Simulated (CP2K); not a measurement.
# AsH3 (arsine) at revPBE-D3(BJ)/TZV2P-MOLOPT-PBE-GTH (core potential)

What is the vertical ionisation energy of AsH3 (arsine) at revPBE-D3(BJ)/TZV2P-MOLOPT-PBE-GTH (core potential)? 

Program for the calculation: CP2K 2026.2.

**Measured values to compare with.**

From NIST CCCBDB, for the gas: dipole moment 0.2 D.

How close the calculation comes is told below.

## 1. Starting point

AsH3 has 4 atoms, charge 0, and is taken as a singlet. SMILES: `[AsH3]`. Geometry: relaxed at PBE0-D4/def2-TZVP.

Bond lengths: As1–H2 1.522 Å, As1–H3 1.522 Å, As1–H4 1.522 Å. Angles: H2–As1–H3 92.0°, H2–As1–H4 92.0°, H3–As1–H4 92.0°.

## 2. A single-point energy at revPBE-D3(BJ)/TZV2P-MOLOPT-PBE-GTH (core potential)

Contents of mol.inp:

```
&FORCE_EVAL
  METHOD Quickstep
  &DFT
    BASIS_SET_FILE_NAME BASIS_MOLOPT_UZH
    POTENTIAL_FILE_NAME POTENTIAL_UZH
    CHARGE 0
    MULTIPLICITY 1
    &QS
      METHOD GPW
      EPS_DEFAULT 1.0E-10
    &END QS
    &MGRID
      CUTOFF 400
      REL_CUTOFF 50
      NGRIDS 4
    &END MGRID
    &POISSON
      PERIODIC NONE
      POISSON_SOLVER MULTIPOLE
    &END POISSON
    &SCF
      SCF_GUESS ATOMIC
      EPS_SCF 1.0E-06
      MAX_SCF 30
      &OT ON
        MINIMIZER DIIS
        PRECONDITIONER FULL_ALL
      &END OT
      &OUTER_SCF
        EPS_SCF 1.0E-06
        MAX_SCF 10
      &END OUTER_SCF
    &END SCF
    &XC
      &XC_FUNCTIONAL
        &PBE
          PARAMETRIZATION REVPBE
        &END PBE
      &END XC_FUNCTIONAL
      &VDW_POTENTIAL
        POTENTIAL_TYPE PAIR_POTENTIAL
        &PAIR_POTENTIAL
          TYPE DFTD3(BJ)
          PARAMETER_FILE_NAME dftd3.dat
          REFERENCE_FUNCTIONAL revPBE
          R_CUTOFF 15
        &END PAIR_POTENTIAL
      &END VDW_POTENTIAL
    &END XC
    &PRINT
      &MOMENTS
        PERIODIC F
        REFERENCE COM
        MAX_MOMENT 1
      &END MOMENTS
      &MO_CUBES
        NLUMO 3
        NHOMO -1
        WRITE_CUBE F
      &END MO_CUBES
      &HIRSHFELD OFF
      &END HIRSHFELD
    &END PRINT
  &END DFT
  &SUBSYS
    &CELL
      ABC [angstrom] 9 8.3 8.8
      PERIODIC NONE
    &END CELL
    &COORD
      As    -0.215800     0.487600    -0.346000
      H      0.349900     0.630300     1.059400
      H     -1.068000    -0.705500     0.061100
      H      0.933900    -0.412500    -0.774500
    &END COORD
    &TOPOLOGY
      &CENTER_COORDINATES
      &END CENTER_COORDINATES
    &END TOPOLOGY
    &KIND As
      BASIS_SET TZV2P-MOLOPT-PBE-GTH-q5
      POTENTIAL GTH-PBE-q5
    &END KIND
    &KIND H
      BASIS_SET TZV2P-MOLOPT-PBE-GTH-q1
      POTENTIAL GTH-PBE-q1
    &END KIND
  &END SUBSYS
&END FORCE_EVAL

&GLOBAL
  PROJECT_NAME mol
  RUN_TYPE ENERGY
  PRINT_LEVEL MEDIUM
&END GLOBAL
```

On the command line:

```
$ OMP_NUM_THREADS=1 cp2k.psmp -i mol.inp -o mol.out
```

The log of the run:

```text
CP2K| version string:                                       CP2K version 2026.2
[...]
 GLOBAL| Method name                                                        CP2K
[...]
 GLOBAL| Run type                                                         ENERGY
[...]
 DFT| Spin restricted Kohn-Sham (RKS) calculation                            RKS
 DFT| Multiplicity                                                             1
[...]
 DFT| Charge                                                                   0
[...]
 FUNCTIONAL| PBE:
[...]
 QS| Method:                                                                 GPW
[...]
 QS| Density cutoff [a.u.]:                                                200.0
[...]
 QS| Relative density cutoff [a.u.]:                                        25.0
[...]
                             - Atoms:                                          4
[...]
                             - Spherical basis functions:                     71
[...]
 Number of electrons:                                                          8
[...]
     1 OT DIIS     0.15E+00    0.8     0.19962754        -7.4459341283 -7.45E+00
[...]
    19 OT DIIS     0.15E+00    0.8     0.00000058        -8.0709957679 -7.74E-12
  *** SCF run converged in    19 steps ***
[...]
  Overlap energy of the core charge distribution:               0.00000132742389
  Self energy of the core charge distribution:                -17.76607044841360
  Core Hamiltonian energy:                                      4.48982719348424
  Hartree energy:                                               7.82219570397001
  Exchange-correlation energy:                                 -2.61310466277489
  Dispersion energy:                                           -0.00384488161156
  Total energy:                                                -8.07099576792191
[...]
                     Mulliken Population Analysis
 #  Atom  Element  Kind  Atomic population                           Net charge
       1     As       1          5.010447                             -0.010447
       2     H        2          0.996775                              0.003225
       3     H        2          0.996154                              0.003846
       4     H        2          0.996625                              0.003375
 # Total charge                              8.000000                 -0.000000
[...]
  Dipole moment [Debye]
    X=  0.8179655E-01 Y= -0.1979178E+00 Z=  0.1363776E+00  Total=      0.2538917
[...]
 HOMO - LUMO gap [eV] :    6.677037
 ENERGY| Total FORCE_EVAL ( QS ) energy [hartree]             -8.070995767921907
[...]
```

Wall time 18 s (1 thread of Arm Neoverse V1, shared host); peak memory 0.59 GiB.

## 3. The doublet cation, same level

Contents of molecule.xyz:

```xyz
4

As    -0.215800     0.487600    -0.346000
H      0.349900     0.630300     1.059400
H     -1.068000    -0.705500     0.061100
H      0.933900    -0.412500    -0.774500
```

Contents of calc.inp:

```
&FORCE_EVAL
  METHOD Quickstep
  &DFT
    BASIS_SET_FILE_NAME BASIS_MOLOPT_UZH
    POTENTIAL_FILE_NAME POTENTIAL_UZH
    CHARGE 1
    MULTIPLICITY 2
    UNRESTRICTED_KOHN_SHAM T
    &QS
      METHOD GPW
      EPS_DEFAULT 1.0E-10
    &END
    &MGRID
      CUTOFF 400
      REL_CUTOFF 50
      NGRIDS 4
    &END
    &POISSON
      PERIODIC NONE
      POISSON_SOLVER MULTIPOLE
    &END
    &SCF
      SCF_GUESS ATOMIC
      EPS_SCF 1.0E-06
      MAX_SCF 30
      &OT ON
        MINIMIZER DIIS
        PRECONDITIONER FULL_SINGLE_INVERSE
      &END
      &OUTER_SCF
        EPS_SCF 1.0E-06
        MAX_SCF 8
      &END
    &END
    &XC
      &XC_FUNCTIONAL
        &PBE
          PARAMETRIZATION REVPBE
        &END
      &END
      &VDW_POTENTIAL
        POTENTIAL_TYPE PAIR_POTENTIAL
        &PAIR_POTENTIAL
          TYPE DFTD3(BJ)
          PARAMETER_FILE_NAME dftd3.dat
          REFERENCE_FUNCTIONAL revPBE
          R_CUTOFF 15
        &END
      &END
    &END
    &PRINT
      &MOMENTS
        PERIODIC F
        REFERENCE COM
        MAX_MOMENT 1
      &END
      &MO_CUBES
        NLUMO 5
        NHOMO -1
        WRITE_CUBE F
      &END
      &HIRSHFELD OFF
      &END
    &END
  &END
  &SUBSYS
    &CELL
      ABC [angstrom] 9 8.3 8.8
      PERIODIC NONE
    &END
    &TOPOLOGY
      COORD_FILE_NAME molecule.xyz
      COORD_FILE_FORMAT XYZ
      &CENTER_COORDINATES
      &END
    &END
    &KIND As
      BASIS_SET TZV2P-MOLOPT-PBE-GTH-q5
      POTENTIAL GTH-PBE-q5
    &END
    &KIND H
      BASIS_SET TZV2P-MOLOPT-PBE-GTH-q1
      POTENTIAL GTH-PBE-q1
    &END
  &END
&END

&GLOBAL
  PROJECT_NAME calc
  RUN_TYPE ENERGY
  PRINT_LEVEL MEDIUM
&END
```

On the command line:

```
$ OMP_NUM_THREADS=1 cp2k.psmp -i calc.inp -o calc.out
```

The log of the run:

```text
CP2K| version string:                                       CP2K version 2026.2
[...]
 GLOBAL| Method name                                                        CP2K
[...]
 GLOBAL| Run type                                                         ENERGY
[...]
 DFT| Spin unrestricted (spin-polarized) Kohn-Sham calculation               UKS
 DFT| Multiplicity                                                             2
[...]
 DFT| Charge                                                                   1
[...]
 FUNCTIONAL| PBE:
[...]
 QS| Method:                                                                 GPW
[...]
 QS| Density cutoff [a.u.]:                                                200.0
[...]
 QS| Relative density cutoff [a.u.]:                                        25.0
[...]
                             - Atoms:                                          4
[...]
                             - Spherical basis functions:                     71
[...]
 Number of electrons:                                                          4
[...]
     1 OT DIIS     0.80E-01    1.3     0.10074250        -7.0328755302 -7.03E+00
[...]
    27 OT DIIS     0.80E-01    1.3     0.00000090        -7.6906262111 -1.47E-10
  *** SCF run converged in    27 steps ***
[...]
  Overlap energy of the core charge distribution:               0.00000132742389
  Self energy of the core charge distribution:                -17.76607044841360
  Core Hamiltonian energy:                                      4.23170143914511
  Hartree energy:                                               8.18454389366170
  Exchange-correlation energy:                                 -2.33695754131645
  Dispersion energy:                                           -0.00384488161156
  Total energy:                                                -7.69062621111092
[...]
                     Mulliken Population Analysis
 #  Atom  Element  Kind  Atomic population (alpha,beta) Net charge  Spin moment
       1     As       1         2.574281     1.793099     0.632621     0.781182
       2     H        2         0.475472     0.401827     0.122701     0.073645
       3     H        2         0.475000     0.402740     0.122260     0.072260
       4     H        2         0.475247     0.402335     0.122418     0.072913
 # Total charge and spin        4.000000     3.000000     1.000000     1.000000
[...]
  Dipole moment [Debye]
    X=  0.2259008E+00 Y= -0.5195920E+00 Z=  0.3685808E+00  Total=      0.6759134
[...]
 HOMO - LUMO gap [eV] :    2.567835
 ENERGY| Total FORCE_EVAL ( QS ) energy [hartree]             -7.690626211110917
[...]
```

Wall time 39 s (1 thread of Arm Neoverse V1, shared host); peak memory 0.74 GiB.

## 4. Results

Level: revPBE-D3(BJ)/TZV2P-MOLOPT-PBE-GTH (core potential).

| quantity | value |
| --- | --- |
| singlet AsH3: total energy | -8.07100 Eh |
| singlet AsH3: dipole moment | 0.25 D |
| singlet AsH3: HOMO energy | -6.71 eV |
| singlet AsH3: LUMO energy | -0.03 eV |
| singlet AsH3: HOMO–LUMO gap | 6.68 eV |
| singlet AsH3: dispersion energy | -10.09 kJ/mol |
| doublet cation: total energy | -7.69063 Eh |
| doublet cation: HOMO energy (highest over α and β) | -15.80 eV |
| doublet cation: LUMO energy (lowest over α and β) | -13.82 eV |
| doublet cation: dispersion energy | -10.09 kJ/mol |
| doublet cation: ⟨S²⟩ | 0.753 |
| vertical ionisation energy (to the doublet cation) | 10.350 eV |

What this shows: Removing an electron at fixed nuclei costs 10.35 eV (239 kcal/mol). The negative HOMO energy of the first species, 6.71 eV, lies 3.64 eV below that difference. At revPBE-D3(BJ)/TZV2P-MOLOPT-PBE-GTH: Experiment gives 0.20 D for the dipole moment (NIST CCCBDB), so the computed value is 0.05 D (27 %) too high.
